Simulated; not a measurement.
# KHF2: one candidate structure, part 2 of 2

Aim: relax KHF2 from this start, structure listed in a database for this formula (I4/mcm, No. 140), and see where it ends.

DFT PBE, scalar-relativistic, plane waves, PAW. Earlier steps stand in the parts before.

## 4. Second relaxation

input.yaml

```yaml
crystal:
  lattice:
    - [-2.8752164797, 2.8752164797, 3.4630955822]
    - [2.8752164797, -2.8752164797, 3.4630955822]
    - [2.8752164797, 2.8752164797, -3.4630955822]
  atoms:
    - { symbol: K, position: [0.75, 0.75, 0.0] }
    - { symbol: K, position: [0.25, 0.25, 0.0] }
    - { symbol: H, position: [0.5, 0.0, 0.5] }
    - { symbol: H, position: [0.0, 0.5, 0.5] }
    - { symbol: F, position: [0.3586103567, 0.8586103567, 0.2172207135] }
    - { symbol: F, position: [0.8586103567, 0.6413896433, 0.5] }
    - { symbol: F, position: [0.6413896433, 0.1413896433, 0.7827792865] }
    - { symbol: F, position: [0.1413896433, 0.3586103567, 0.5] }
basis:
  ecutwfc: 420
kpoints:
  mp_grid: { grid: [6, 6, 6] }
hamiltonian:
  xc: pbe
scf:
  occupations: { method: gaussian, width: 0.02 }
output:
  forces: true
  stress: true
  eigenvalues: true
relax:
  adjacent_minimum: "off"
  f_tol: 0.01
  max_steps: 80
  cell: { stress_tol: 0.05 }
```

Command:

```
> dft run input.yaml --threads 1 --pin off --max-ram 2560MiB --backend cpu --events-out ev --progress --plain --runs-dir out
```

Output, cut to the lines that bear on the results:

```text
Warning: RAYON_NUM_THREADS=1 ignored (pool sized by the plan → 1); use --threads N
[...]
Pseudopotentials: kind: paw
Pseudopotential: K, paw, valence charge 9, recommended cutoff 420 eV (normal), K.paw
Pseudopotential: H, paw, valence charge 1, recommended cutoff 420 eV (normal), H.paw
Pseudopotential: F, paw, valence charge 7, recommended cutoff 420 eV (normal), F.paw
Functional definition: PBE
[...]
Crystal: 8 atoms, lattice volume = 114.516 Å³
Basis set: ecut = 420 eV, 2211 PW (Γ), exchange–correlation on 72×72×72 points (8 copies of the dense FFT grid, shifted against one another)
Bands: 32, of which v1, the nominal top of the filled ones, is band 24 counted from 1 (23 counted from 0)
Symmetry: 16 space group operations
Space group: I4/mcm (ITA 140), of the structure as read, at distance tolerance 4.9e-5 Å
k-points: 30 of 216
[...]
--- Relaxed structure (1 steps of the walk, 1 accepted, 1 SCFs on fresh bases) ---
  F+E_penalty+E_count = -6347.91341454 eV   max|allowed force component| = 1.488e-4 eV/Å   (the final SCF, on the basis selected at the relaxed cell)
  cell:  # Å, volume = 114.5158 Å³
    - [-2.8752164797, 2.8752164797, 3.4630955822]
    - [2.8752164797, -2.8752164797, 3.4630955822]
    - [2.8752164797, 2.8752164797, -3.4630955822]
  atoms:
    - { symbol: K, position: [0.7499999999999999, 0.7499999999999999, 0.0] }
    - { symbol: K, position: [0.24999999999999994, 0.24999999999999994, 0.0] }
    - { symbol: H, position: [0.49999999999999994, 0.0, 0.49999999999999994] }
    - { symbol: H, position: [0.0, 0.49999999999999994, 0.49999999999999994] }
    - { symbol: F, position: [0.35861035672499986, 0.8586103567249999, 0.2172207134499999] }
    - { symbol: F, position: [0.8586103567249999, 0.6413896432749999, 0.49999999999999994] }
    - { symbol: F, position: [0.641389643275, 0.14138964327500003, 0.7827792865499998] }
    - { symbol: F, position: [0.14138964327500003, 0.3586103567249999, 0.49999999999999994] }
```

It took 9.7 s on 1 thread of Oxide Virtual Turin-like (Zen 5), shared host; peak memory 0.45 GiB.

Step by step:

```
step  E - E(step 1) (eV/cell)  largest force component (eV/Å)  pressure (GPa)  volume (Å³)
   1                   0.0000                          0.0002            0.01       114.52
   2                   0.0000                          0.0001            0.01       114.52
```

Step 1 is the start. Step 2 repeats the geometry before it on a plane-wave basis chosen anew for that cell, so its energy need not be comparable with the rows above.

Lengths and angles in the start's conventional setting:

|  | before | after | change |
| --- | --- | --- | --- |
| a (Å) | 5.750 | 5.750 | 0.0 % |
| b (Å) | 5.750 | 5.750 | 0.0 % |
| c (Å) | 6.926 | 6.926 | 0.0 % |
| volume (Å³/atom) | 14.31 | 14.31 | 0.0 % |
| shortest distance (Å) | 1.150 | 1.150 | 0.0 % |
| space group (0.01 Å) | I4/mcm | I4/mcm | same |

Forces and stress were held to the start's 16 operations: a distortion of lower symmetry was not tested.

## 5. Results

The summary covers parts 1 to 2. Changes of volume or cell count from the first structure of part 1.

Formation energies count from the elements, computed with the same settings in runs not shown here.

```
                          quantity                                                                      value
               cell (conventional)  a = 5.750 Å, b = 5.750 Å, c = 6.926 Å, α = 90.00°, β = 90.00°, γ = 90.00°
                       space group                                                           I4/mcm (No. 140)
                            volume                                                              14.31 Å³/atom
                   gap on the mesh                                                                    6.90 eV
formation energy from the elements                                                             -2.278 eV/atom
```

What this shows: The space group stayed I4/mcm, and from the first guess the volume went from 13.14 to 14.31 Å³/atom. With -2.28 eV/atom it lies under the elements, which doesn't yet make it stable against other compounds of them.

The gaps are Kohn-Sham values of a semilocal functional, not quasiparticle or optical gaps. Such gaps usually fall short of the measured ones.
